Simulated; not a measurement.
# HgF2: the cell at several levels of theory, part 2 of 2

Plane waves. Earlier steps stand in the parts before.

**3. Relaxation with r2SCAN+rVV10**

It starts from the cell of step 2.

input.yaml

```yaml
crystal:
  lattice:
    - [0.0, 2.8036375099, 2.8036375099]
    - [2.8036375099, 0.0, 2.8036375099]
    - [2.8036375099, 2.8036375099, 0.0]
  atoms:
    - { symbol: Hg, position: [0.0, 0.0, 0.0] }
    - { symbol: F, position: [0.75, 0.75, 0.75] }
    - { symbol: F, position: [0.25, 0.25, 0.25] }
kpoints:
  mp_grid: { grid: [8, 8, 8] }
hamiltonian:
  xc: r2scan
  dispersion: rvv10
scf:
  occupations: { method: fermi_dirac, width: 0.02 }
relax:
  f_tol: 0.005
  cell: {}
output:
  write_density: true
  write_potential: true
  elf: true
  volumetric_format: npy
```

Started as:

```bash
dft run input.yaml --threads 2 --pin off --max-ram 29491MiB --backend cpu --events-out ev --progress --plain --runs-dir out
```

Standard output:

```text
Engine: dft, x86_64-unknown-linux-gnu
Pseudopotentials: kind: paw
Pseudopotential: Hg, paw, valence charge 20, recommended cutoff 500 eV (meta_gga), Hg.paw
Pseudopotential: F, paw, valence charge 7, recommended cutoff 500 eV (meta_gga), F.paw
Functional definition: r2SCAN+rVV10
  parameter k0 = 0.174
  parameter k1 = 0.065
  parameter a1 = 4.9479
  exchange = r2scan_x(k0 = k0, k1 = k1, a1 = a1)
  correlation = r2scan_c + rvv10(11.95, 0.0093)
Crystal: 3 atoms, lattice volume = 44.075 Å³
Basis set: ecut = 500 eV, 1139 PW (Γ), exchange–correlation on 144×144×144 points (64 copies of the dense FFT grid, shifted against one another)
Bands: 21, of which v1, the nominal top of the filled ones, is band 17 counted from 1 (16 counted from 0)
Symmetry: 48 space group operations
Space group: Fm-3m (ITA 225), of the structure as read, at distance tolerance 3.5e-5 Å
k-points: 29 of 512
Non-local potential: Hg, projectors of the file, l = 0: 3, l = 1: 2, l = 2: 2, l = 3: 1
Non-local potential: F, projectors of the file, l = 0: 2, l = 1: 2, l = 2: 1
PAW form: soft (Blöchl's): semilocal exchange-correlation on the pseudo side does not see the compensation charge
rVV10 density: all electrons in the spheres
PAW frozen core: Hg, regenerated for the run's functional (the file was generated under x = pbe(κ = 0.804, μ = 0.2195149727645171), c = pbe(β = 0.06672455060314922))
PAW frozen core: F, regenerated for the run's functional (the file was generated under x = pbe(κ = 0.804, μ = 0.2195149727645171), c = pbe(β = 0.06672455060314922))
PAW one-centre angular grid: Hg, 590 points (default); XC on 160 Gauss nodes
PAW one-centre angular grid: F, 302 points (default); XC on 160 Gauss nodes
Initial density: superposition of atomic densities (neutral atoms: chi_scale 0, normalization atom), corrected by the library's trained network
Initial wavefunctions: pseudopotential atomic-orbital guess
Functional: x = r2scan, c = r2scan + rvv10(b = 11.95, C = 0.0093); τ floored in thin density (d = 2e-4 eV/Å³)
SCF iter   1: F=—  HF=-15442.467250 eV  |F-HF|=—  |Δ(HF+E_count)|=         —  Δρ=1.10e-2  dr2=3.68e-2  dr2_τ=1.12e-1  ethr=1.77e-3  ⟨swp⟩=5.0  Hψ=2611  notcnv=0
preconditioner: auto → none  [insulator: Δε(μ)=1.527 eV  Ē_g=15.683 eV  σ=0.020 eV  W_gap=1.00  n_scr=14 (ndim 8)  ℏωp=28.5 eV  f_vac=0.144  D(μ)=0.00/eV (n_scr^D=0)  ε∞_Penn≈4.3]
SCF iter   2: F=—  HF=-15442.493344 eV  |F-HF|=—  |Δ(HF+E_count)|=   2.61e-2  Δρ=6.81e-3  dr2=6.79e-3  dr2_τ=2.13e-3  ethr=1.08e-4  ⟨swp⟩=2.6  Hψ=1352  notcnv=0
SCF iter   3: F=—  HF=-15442.492534 eV  |F-HF|=—  |Δ(HF+E_count)|=   8.10e-4  Δρ=2.67e-3  dr2=1.51e-3  dr2_τ=3.67e-4  ethr=2.00e-5  ⟨swp⟩=2.0  Hψ=1095  notcnv=0
SCF iter   4: F=—  HF=-15442.492447 eV  |F-HF|=—  |Δ(HF+E_count)|=   8.66e-5  Δρ=1.19e-3  dr2=3.05e-4  dr2_τ=5.21e-5  ethr=4.45e-6  ⟨swp⟩=2.0  Hψ=783  notcnv=0
SCF iter   5: F=—  HF=-15442.492414 eV  |F-HF|=—  |Δ(HF+E_count)|=   3.37e-5  Δρ=2.44e-4  dr2=1.14e-5  dr2_τ=2.77e-6  ethr=8.96e-7  ⟨swp⟩=2.6  Hψ=1129  notcnv=0
SCF iter   6: F=—  HF=-15442.492416 eV  |F-HF|=—  |Δ(HF+E_count)|=   2.35e-6  Δρ=4.29e-5  dr2=5.06e-7  dr2_τ=6.21e-8  ethr=3.37e-8  ⟨swp⟩=2.0  Hψ=1103  notcnv=0
SCF iter   7: F=-15442.492416 eV  HF=-15442.492416 eV  |F-HF|=2.55e-10  |Δ(HF+E_count)|=   3.68e-8  Δρ=3.06e-6  dr2=2.51e-9  dr2_τ=4.19e-10  ethr=2.94e-10  ⟨swp⟩=7.1  Hψ=3382  notcnv=0
SCF 1 converged in 7 iterations: F = -15442.492416 eV  dr2 = 2.51e-9
relax step   1: F+E_penalty+E_count = -15442.49241584 eV  Δ(F+E_penalty+E_count) = +0.000e0 eV  max|allowed force component| = 2.313e-18 eV/Å  Δτ_max = 0.0000 Å  P = -4.609 GPa  Ω = 44.075 Å³  (7 SCF iters, dr2 threshold 1.00e-7 eV, accepted)
Crystal: 3 atoms, lattice volume = 41.470 Å³
Basis set: ecut = 500 eV, 1067 PW (Γ), exchange–correlation on 144×144×144 points (64 copies of the dense FFT grid, shifted against one another)
rVV10 density: all electrons in the spheres
Initial density: handed on by an earlier stage of this run
Initial wavefunctions: those handed on with the density
iter 1 solved again at ethr=1.03e-4 eV; its pass at ethr=3.10e-3 eV (dr2=3.49e-2 eV) is discarded
SCF iter   1: F=—  HF=-15442.393355 eV  |F-HF|=—  |Δ(HF+E_count)|=         —  Δρ=7.61e-3  dr2=3.44e-2  dr2_τ=1.68e-1  ethr=1.03e-4  ⟨swp⟩=1.8  Hψ=3290  notcnv=0
preconditioner: auto → none  [insulator: Δε(μ)=1.350 eV  Ē_g=16.093 eV  σ=0.020 eV  W_gap=1.00  n_scr=14 (ndim 8)  ℏωp=29.4 eV  f_vac=0.132  D(μ)=0.00/eV (n_scr^D=0)  ε∞_Penn≈4.3]
SCF iter   2: F=—  HF=-15442.525854 eV  |F-HF|=—  |Δ(HF+E_count)|=   1.32e-1  Δρ=7.61e-3  dr2=1.38e-2  dr2_τ=2.73e-3  ethr=1.01e-4  ⟨swp⟩=3.0  Hψ=1209  notcnv=0
SCF iter   3: F=—  HF=-15442.522515 eV  |F-HF|=—  |Δ(HF+E_count)|=   3.34e-3  Δρ=1.87e-3  dr2=7.03e-4  dr2_τ=1.89e-4  ethr=4.07e-5  ⟨swp⟩=2.3  Hψ=1144  notcnv=0
SCF iter   4: F=—  HF=-15442.522533 eV  |F-HF|=—  |Δ(HF+E_count)|=   1.81e-5  Δρ=5.37e-4  dr2=4.44e-5  dr2_τ=9.28e-6  ethr=2.07e-6  ⟨swp⟩=2.3  Hψ=1062  notcnv=0
SCF iter   5: F=—  HF=-15442.522528 eV  |F-HF|=—  |Δ(HF+E_count)|=   5.17e-6  Δρ=1.41e-4  dr2=6.03e-6  dr2_τ=5.06e-7  ethr=1.31e-7  ⟨swp⟩=2.0  Hψ=1088  notcnv=0
SCF iter   6: F=—  HF=-15442.522527 eV  |F-HF|=—  |Δ(HF+E_count)|=   1.63e-6  Δρ=4.34e-5  dr2=6.43e-7  dr2_τ=3.68e-8  ethr=1.77e-8  ⟨swp⟩=2.4  Hψ=1073  notcnv=0
SCF iter   7: F=-15442.522526 eV  HF=-15442.522526 eV  |F-HF|=8.80e-10  |Δ(HF+E_count)|=   7.66e-8  Δρ=2.85e-6  dr2=1.78e-9  dr2_τ=1.88e-10  ethr=8.82e-10  ⟨swp⟩=7.6  Hψ=3552  notcnv=0
SCF 2 converged in 7 iterations: F = -15442.522526 eV  dr2 = 1.78e-9
relax step   2: F+E_penalty+E_count = -15442.52252645 eV  Δ(F+E_penalty+E_count) = -3.011e-2 eV  max|allowed force component| = 5.204e-17 eV/Å  Δτ_max = 0.0000 Å  P = +1.594 GPa  Ω = 41.470 Å³  energy of the carried Pulay correction = +2.467e-3 eV  (7 SCF iters, dr2 threshold 3.00e-7 eV, accepted)
Crystal: 3 atoms, lattice volume = 42.109 Å³
rVV10 density: all electrons in the spheres
iter 1 solved again at ethr=6.73e-6 eV; its pass at ethr=3.10e-3 eV (dr2=2.29e-3 eV) is discarded
SCF iter   1: F=—  HF=-15442.515972 eV  |F-HF|=—  |Δ(HF+E_count)|=         —  Δρ=1.98e-3  dr2=2.29e-3  dr2_τ=1.10e-2  ethr=6.73e-6  ⟨swp⟩=1.0  Hψ=3096  notcnv=0
preconditioner: auto → none  [insulator: Δε(μ)=1.448 eV  Ē_g=15.902 eV  σ=0.020 eV  W_gap=1.00  n_scr=14 (ndim 8)  ℏωp=29.2 eV  f_vac=0.143  D(μ)=0.00/eV (n_scr^D=0)  ε∞_Penn≈4.4]
SCF iter   2: F=—  HF=-15442.524980 eV  |F-HF|=—  |Δ(HF+E_count)|=   9.01e-3  Δρ=2.05e-3  dr2=1.02e-3  dr2_τ=1.84e-4  ethr=6.73e-6  ⟨swp⟩=3.0  Hψ=1147  notcnv=0
SCF iter   3: F=—  HF=-15442.524727 eV  |F-HF|=—  |Δ(HF+E_count)|=   2.53e-4  Δρ=4.81e-4  dr2=5.10e-5  dr2_τ=1.23e-5  ethr=2.99e-6  ⟨swp⟩=2.2  Hψ=975  notcnv=0
SCF iter   4: F=—  HF=-15442.524731 eV  |F-HF|=—  |Δ(HF+E_count)|=   4.46e-6  Δρ=1.48e-4  dr2=3.97e-6  dr2_τ=6.45e-7  ethr=1.50e-7  ⟨swp⟩=2.4  Hψ=1014  notcnv=0
SCF iter   5: F=—  HF=-15442.524731 eV  |F-HF|=—  |Δ(HF+E_count)|=   7.81e-8  Δρ=7.20e-5  dr2=1.50e-6  dr2_τ=1.18e-7  ethr=1.17e-8  ⟨swp⟩=2.0  Hψ=1102  notcnv=0
SCF iter   6: F=-15442.524731 eV  HF=-15442.524731 eV  |F-HF|=1.65e-7  |Δ(HF+E_count)|=   4.16e-7  Δρ=2.64e-5  dr2=2.19e-7  dr2_τ=8.39e-9  ethr=8.82e-10  ⟨swp⟩=5.1  Hψ=3665  notcnv=0
SCF 3 converged in 6 iterations: F = -15442.524731 eV  dr2 = 2.19e-7
relax step   3: F+E_penalty+E_count = -15442.52473077 eV  Δ(F+E_penalty+E_count) = -2.204e-3 eV  max|allowed force component| = 1.696e-17 eV/Å  Δτ_max = 0.0000 Å  P = -0.150 GPa  Ω = 42.109 Å³  energy of the carried Pulay correction = +1.841e-3 eV  (6 SCF iters, dr2 threshold 3.00e-7 eV, accepted)
Crystal: 3 atoms, lattice volume = 42.054 Å³
rVV10 density: all electrons in the spheres
iter 1 solved again at ethr=6.61e-8 eV; its pass at ethr=3.10e-3 eV (dr2=2.25e-5 eV) is discarded
SCF iter   1: F=—  HF=-15442.524748 eV  |F-HF|=—  |Δ(HF+E_count)|=         —  Δρ=1.85e-4  dr2=1.90e-5  dr2_τ=8.04e-5  ethr=6.61e-8  ⟨swp⟩=2.1  Hψ=2914  notcnv=0
preconditioner: auto → none  [insulator: Δε(μ)=1.436 eV  Ē_g=15.931 eV  σ=0.020 eV  W_gap=1.00  n_scr=14 (ndim 8)  ℏωp=29.2 eV  f_vac=0.140  D(μ)=0.00/eV (n_scr^D=0)  ε∞_Penn≈4.4]
SCF iter   2: F=—  HF=-15442.524814 eV  |F-HF|=—  |Δ(HF+E_count)|=   6.50e-5  Δρ=1.87e-4  dr2=8.44e-6  dr2_τ=1.51e-6  ethr=5.60e-8  ⟨swp⟩=2.0  Hψ=986  notcnv=0
SCF iter   3: F=—  HF=-15442.524811 eV  |F-HF|=—  |Δ(HF+E_count)|=   2.12e-6  Δρ=4.44e-5  dr2=4.27e-7  dr2_τ=9.39e-8  ethr=2.48e-8  ⟨swp⟩=2.1  Hψ=829  notcnv=0
SCF iter   4: F=-15442.524811 eV  HF=-15442.524811 eV  |F-HF|=2.03e-8  |Δ(HF+E_count)|=   4.23e-8  Δρ=1.28e-5  dr2=3.30e-8  dr2_τ=4.36e-9  ethr=1.65e-10  ⟨swp⟩=5.5  Hψ=3659  notcnv=0
SCF 4 converged in 4 iterations: F = -15442.524811 eV  dr2 = 3.30e-8
relax step   4: F+E_penalty+E_count = -15442.52481132 eV  Δ(F+E_penalty+E_count) = -8.056e-5 eV  max|allowed force component| = 3.855e-17 eV/Å  Δτ_max = 0.0000 Å  P = -0.004 GPa  Ω = 42.054 Å³  energy of the carried Pulay correction = +1.895e-3 eV  (4 SCF iters, dr2 threshold 5.60e-8 eV, accepted)
Basis set: ecut = 500 eV, 1067 PW (Γ), exchange–correlation on 128×128×128 points (64 copies of the dense FFT grid, shifted against one another)
rVV10 density: all electrons in the spheres
Initial wavefunctions: pseudopotential atomic-orbital guess (no wavefunctions were taken with the density)
iter 1 solved again at ethr=5.61e-8 eV; its pass at ethr=3.10e-3 eV (dr2=1.91e-5 eV) is discarded
SCF iter   1: F=—  HF=-15442.522721 eV  |F-HF|=—  |Δ(HF+E_count)|=         —  Δρ=2.55e-4  dr2=2.35e-6  dr2_τ=1.19e-5  ethr=5.61e-8  ⟨swp⟩=3.0  Hψ=4278  notcnv=0
preconditioner: auto → none  [insulator: Δε(μ)=1.437 eV  Ē_g=15.930 eV  σ=0.020 eV  W_gap=1.00  n_scr=14 (ndim 8)  ℏωp=29.2 eV  f_vac=0.140  D(μ)=0.00/eV (n_scr^D=0)  ε∞_Penn≈4.4]
SCF iter   2: F=—  HF=-15442.522713 eV  |F-HF|=—  |Δ(HF+E_count)|=   7.37e-6  Δρ=1.26e-4  dr2=5.97e-7  dr2_τ=2.64e-6  ethr=6.92e-9  ⟨swp⟩=2.2  Hψ=987  notcnv=0
SCF iter   3: F=—  HF=-15442.522707 eV  |F-HF|=—  |Δ(HF+E_count)|=   6.40e-6  Δρ=3.12e-5  dr2=2.32e-7  dr2_τ=3.69e-8  ethr=1.76e-9  ⟨swp⟩=2.0  Hψ=986  notcnv=0
SCF iter   4: F=—  HF=-15442.522707 eV  |F-HF|=—  |Δ(HF+E_count)|=   9.38e-8  Δρ=4.56e-6  dr2=2.01e-9  dr2_τ=3.36e-9  ethr=6.81e-10  ⟨swp⟩=2.0  Hψ=972  notcnv=0
SCF iter   5: F=—  HF=-15442.522707 eV  |F-HF|=—  |Δ(HF+E_count)|=  7.73e-10  Δρ=1.64e-6  dr2=2.99e-10  dr2_τ=3.26e-10  ethr=5.90e-12  ⟨swp⟩=2.4  Hψ=1026  notcnv=0
SCF iter   6: F=-15442.522707 eV  HF=-15442.522707 eV  |F-HF|=7.28e-12  |Δ(HF+E_count)|=  3.07e-10  Δρ=2.80e-7  dr2=8.76e-12  dr2_τ=7.30e-12  ethr=1.00e-12  ⟨swp⟩=3.5  Hψ=2720  notcnv=0
SCF 5 converged in 6 iterations: F = -15442.522707 eV  dr2 = 8.76e-12
relax step   5: F+E_penalty+E_count = -15442.52270677 eV  Δ(F+E_penalty+E_count) = +2.105e-3 eV  max|allowed force component| = 1.850e-17 eV/Å  Δτ_max = 0.0000 Å  P = +0.033 GPa  Ω = 42.054 Å³  stress off target by 3.33e-2 GPa  SCF on the basis re-selected at this cell (its energy is not comparable with the rows above)  (6 SCF iters)
basis re-selected at this cell: Δ(F+E_penalty+E_count) = +2.105e-3 eV, ΔP = +0.037 GPa vs the last step (what re-selecting the basis moved, of the pressure what is left beyond the Pulay correction that the steps carried, after the strain that the cell walked since its last selection, with what the two solves' SCF thresholds leave and, on support functions, any second-order correction that the steps lacked; it is no measure of the basis error at this ecutwfc). The dense FFT grid was sized anew with the basis: this SCF ran on 32×32×32 points, the steps before it on 36×36×36, so part of this shift can come from that change (see relax.cell in the input reference). This SCF's stress stands 3.33e-2 GPa from its target on what of the cell is left free (relax.cell.stress_tol is 5.00e-2 GPa) and its largest allowed force component is 1.85e-17 eV/Å (relax.f_tol is 5.00e-3 eV/Å): within both
SCF converged after 6 iterations
Free energy (F): -15442.522707 eV
Harris-Foulkes:  -15442.522707 eV  (|F-HF|=7.28e-12)
Internal energy: -15442.522707 eV  (E = F + TS)
E sigma→0 (E₀):  -15442.522707 eV
Fermi energy:    7.363016 eV
--- Per-component energies (eV) ---
  E_band       = -516.029236
  E_kinetic    = 1016.004131
  E_local      = -3806.415618  (includes V_loc(G=0)·N_el)
  E_nonlocal   = 225.527565
  E_hartree    = 1563.079808
  E_xc         = -359.632871
  E_vxc        = -515.270429  (∫ρ·V_xc dr)
  E_paw        = -10377.869624  (= ΣΔE_a)
  E_vpaw       = -597.760335  (= ΣTr[D̂ρ^β])
  E_aug_tail   = 0.001543  (compensation charges beyond the density's cutoff)
  E_vtau       = 35.724347  (kinetic-family band-sum trace: ∫τ·v_τ [+ j·A + Jᵃ·Aᵃ] dr)
  E_ewald      = -3703.005929
  E_core_change = -0.211711  (= ΣΔE_core)
  E_smearing   = -0.000000  (= −TS)
  E_closure    = 0.000000  (closes the sum)
  Σ components = -15442.522707   (vs F -15442.522707, Δ=0.00e0)
--- Forces (eV/Å), atoms counted from 1 ---
  atom   1  Hg     0.00000000    -0.00000000    -0.00000000
  atom   2  F      0.00000000     0.00000000     0.00000000
  atom   3  F     -0.00000000    -0.00000000    -0.00000000
  max |Σ_I F_I| component: 1.85e-17 eV/Å
--- Stress (GPa, compression-positive) ---
        0.033295      -0.000000      -0.000000
       -0.000000       0.033295      -0.000000
       -0.000000      -0.000000       0.033295
  P = ⅓ Tr σ = 0.0333 GPa (0.333 kbar)
--- Band table (eV; the first three rows and the last of 29) ---
  k-point 0: bands = ["-106.6871", "-54.6324", "-54.6324", "-54.6324", "-15.7052", "-14.8010", "1.3464", "1.3464", "1.3464", "3.3072", "3.3072", "5.0622", "5.0622", "5.0622", "6.6269", "6.6269", "6.6269", "8.0642", "19.2693", "19.2693", "19.2693"]
  k-point 1: bands = ["-106.6871", "-54.6327", "-54.6324", "-54.6324", "-15.6623", "-14.8364", "1.4198", "1.4198", "1.5374", "3.2560", "3.2560", "4.5754", "5.0388", "5.0388", "6.4092", "6.5818", "6.5818", "8.7149", "18.1305", "19.4984", "19.4984"]
  k-point 2: bands = ["-106.6870", "-54.6336", "-54.6326", "-54.6326", "-15.5471", "-14.9321", "1.5960", "1.5960", "2.0729", "3.1931", "3.1931", "3.7973", "4.8796", "4.8796", "5.7424", "6.5172", "6.5172", "10.0254", "16.7087", "20.0904", "20.0904"]
  k-point 28: bands = ["-106.6870", "-54.6341", "-54.6341", "-54.6333", "-15.2047", "-15.2047", "1.9298", "1.9762", "2.7467", "2.8441", "2.8441", "3.6489", "4.4268", "5.0804", "5.0804", "5.3887", "6.4705", "12.5825", "17.6663", "18.1353", "18.1353"]
--- Relaxed structure (4 steps of the walk, 4 accepted, 1 SCFs on fresh bases) ---
  F+E_penalty+E_count = -15442.52270677 eV   max|allowed force component| = 1.850e-17 eV/Å   (the final SCF, on the basis selected at the relaxed cell)
  cell:  # Å, volume = 42.0535 Å³
    - [-6.257753777899898e-34, 2.7600954372381357, 2.7600954372381357]
    - [2.7600954372381357, 4.124066739124868e-34, 2.7600954372381357]
    - [2.7600954372381357, 2.7600954372381357, 4.394758378372446e-34]
  atoms:
    - { symbol: Hg, position: [-2.414434026098286e-34, 2.2624162144243795e-34, 2.0488460423309285e-34] }
    - { symbol: F, position: [0.7500000000000001, 0.7500000000000001, 0.7500000000000001] }
    - { symbol: F, position: [0.25, 0.25, 0.25] }
```

Wall time 15 s (2 threads of AMD EPYC 7R13 (Zen 3), shared host); peak memory 0.7 GiB.

The steps:

```
step  energy change (meV/atom)  largest force (eV/Å)  pressure (GPa)  volume (Å³/atom)
   1                       0.0                0.0000           -4.61            14.692
   2                     -10.0                0.0000            1.59            13.823
   3                     -10.8                0.0000           -0.15            14.036
   4                     -10.8                0.0000            0.00            14.018
   5                     -10.1                0.0000            0.03            14.018
```

Step 5 solves the same cell on a plane-wave basis chosen anew, so the energy can jump there without a move.

The table lists every geometry solved, with passes on a fresh basis, whose energies don't compare exactly with the rows above.

|  | before | after | change |
| --- | --- | --- | --- |
| a (Å) | 5.607 | 5.520 | -1.55 % |
| volume (Å³/atom) | 14.692 | 14.018 | -4.59 % |
| shortest distance (Å) | 2.428 | 2.390 | -1.55 % |
| space group | Fm-3m | Fm-3m | same |

Axes a, b and c in the maps are those of this run's conventional cell (a, b, c = 5.520, 5.520, 5.520 Å).

Density in a lattice plane of the grid's cell (edges 5.52 and 5.52 Å, at 0.250 of the third edge), which holds F.

Ten even steps from ' ' (0.08 e/Å³) to '@' (13.96 e/Å³):
```
                                                
                                                
          ..::..                  ..::..        
        ::==**==::              ::==**==::      
        --##@@##--              --##@@##--      
        ::==**==::              ::==**==::      
          ..::..                  ..::..        
                                                
                                                
                                                
                                                
                                                
          ..::..                  ..::..        
        ::==**==::              ::==**==::      
        --##@@##--              --##@@##--      
        ::==**==::              ::==**==::      
          ..::..                  ..::..        
                                                
                                                
                                                
```
Columns run along the first of these edges and rows up along the second, over one cell in 24 and 20 even steps from the bottom left corner. Atoms in the plane (fractional): F at (0.25, 0.75), F at (0.75, 0.25), F at (0.25, 0.25), F at (0.75, 0.75).

ELF in the same plane.

Ten even steps from '0' (0.03) to '9' (0.80):
```
000011211000000011211000
000257875200000257875200
002699999620002699999620
014899899841014899899841
015997579951015997579951
014899899841014899899841
002699999620002699999620
000257875200000257875200
000011211000000011211000
110000000001110000000001
000011211000000011211000
000257875200000257875200
002699999620002699999620
014899899841014899899841
015997579951015997579951
014899899841014899899841
002699999620002699999620
000257875200000257875200
000011211000000011211000
110000000001110000000001
```
Columns run along the first of these edges and rows up along the second, over one cell in 24 and 20 even steps from the bottom left corner. Atoms in the plane (fractional): F at (0.25, 0.75), F at (0.75, 0.25), F at (0.25, 0.25), F at (0.75, 0.75).

Both are smooth fields of the valence electrons: close to the nuclei they are not physical.

Maxima of ELF outside the ion cores: 0.81 in the shell around F, 0.6 Å from F.

**4. Relaxing with PBE-D4**

Changes to input.yaml since step 3:

```diff
@@ -12,4 +12,4 @@
 hamiltonian:
-  xc: r2scan
-  dispersion: rvv10
+  xc: pbe
+  dispersion: d4
 scf:
```

Started as:

```bash
dft run input.yaml --threads 2 --pin off --max-ram 29491MiB --backend cpu --events-out ev --progress --plain --runs-dir out
```

Standard output, shortened:

```text
[...]
[... 4 set-up lines as earlier in the session ...]
[...]
Crystal: 3 atoms, lattice volume = 44.075 Å³
Basis set: ecut = 420 eV, 869 PW (Γ), exchange–correlation on 54×54×54 points (8 copies of the dense FFT grid, shifted against one another)
Bands: 21, of which v1, the nominal top of the filled ones, is band 17 counted from 1 (16 counted from 0)
[... 2 set-up lines as earlier in the session ...]
k-points: 29 of 512
[...]
SCF iter   1: F=—  HF=-15429.317622 eV  |F-HF|=—  |Δ(HF+E_count)|=         —  Δρ=5.51e-4  dr2=1.86e-5  ethr=1.77e-3  ⟨swp⟩=5.1  Hψ=2579  notcnv=0
[...]
        0.002246      -0.000000      -0.000000
        0.000000       0.002246       0.000000
        0.000000      -0.000000       0.002246
  P = ⅓ Tr σ = 0.0022 GPa (0.022 kbar)
--- Band table (eV; the first three rows and the last of 29) ---
  k-point 0: bands = ["-104.8533", "-53.3885", "-53.3885", "-53.3885", "-14.5014", "-13.6725", "1.4259", "1.4259", "1.4259", "3.1087", "3.1087", "5.0277", "5.0277", "5.0277", "6.3168", "6.3168", "6.3168", "7.2531", "18.1034", "18.1034", "18.1034"]
[...]
--- Relaxed structure (1 steps of the walk, 1 accepted, 1 SCFs on fresh bases) ---
  F+E_penalty+E_count = -15429.31931371 eV   max|allowed force component| = 7.710e-18 eV/Å   (the final SCF, on the basis selected at the relaxed cell)
  cell:  # Å, volume = 44.0753 Å³
    - [0.0, 2.8036375099, 2.8036375099]
    - [2.8036375099, 0.0, 2.8036375099]
    - [2.8036375099, 2.8036375099, 0.0]
  atoms:
    - { symbol: Hg, position: [0.0, 0.0, 0.0] }
    - { symbol: F, position: [0.7500000000000001, 0.7500000000000001, 0.7500000000000001] }
    - { symbol: F, position: [0.25, 0.25, 0.25] }
```

Wall time 2.1 s (2 threads of AMD EPYC 7R13 (Zen 3), shared host); peak memory 0.47 GiB.

The path of the relaxation:

```
step  energy change (meV/atom)  largest force (eV/Å)  pressure (GPa)  volume (Å³/atom)
   1                       0.0                0.0000            0.00            14.692
   2                       0.0                0.0000            0.00            14.692
```

The table lists every geometry solved, with passes on a fresh basis, whose energies don't compare exactly with the rows above.

|  | before | after | change |
| --- | --- | --- | --- |
| a (Å) | 5.607 | 5.607 | +0.00 % |
| volume (Å³/atom) | 14.692 | 14.692 | +0.00 % |
| shortest distance (Å) | 2.428 | 2.428 | +0.00 % |
| space group | Fm-3m | Fm-3m | same |

**5. All levels compared**

The summary covers parts 1 to 2.

```
       level  a (Å)  volume (Å³/atom)  space group  SCF geometries
  PBE-D3(BJ)  5.607            14.692        Fm-3m               6
r2SCAN+rVV10  5.520            14.018        Fm-3m               5
      PBE-D4  5.607            14.692        Fm-3m               2
```

From the start to the first minimum the volume moved by +2.8 %. The volume spreads over 4.8 % between the levels.
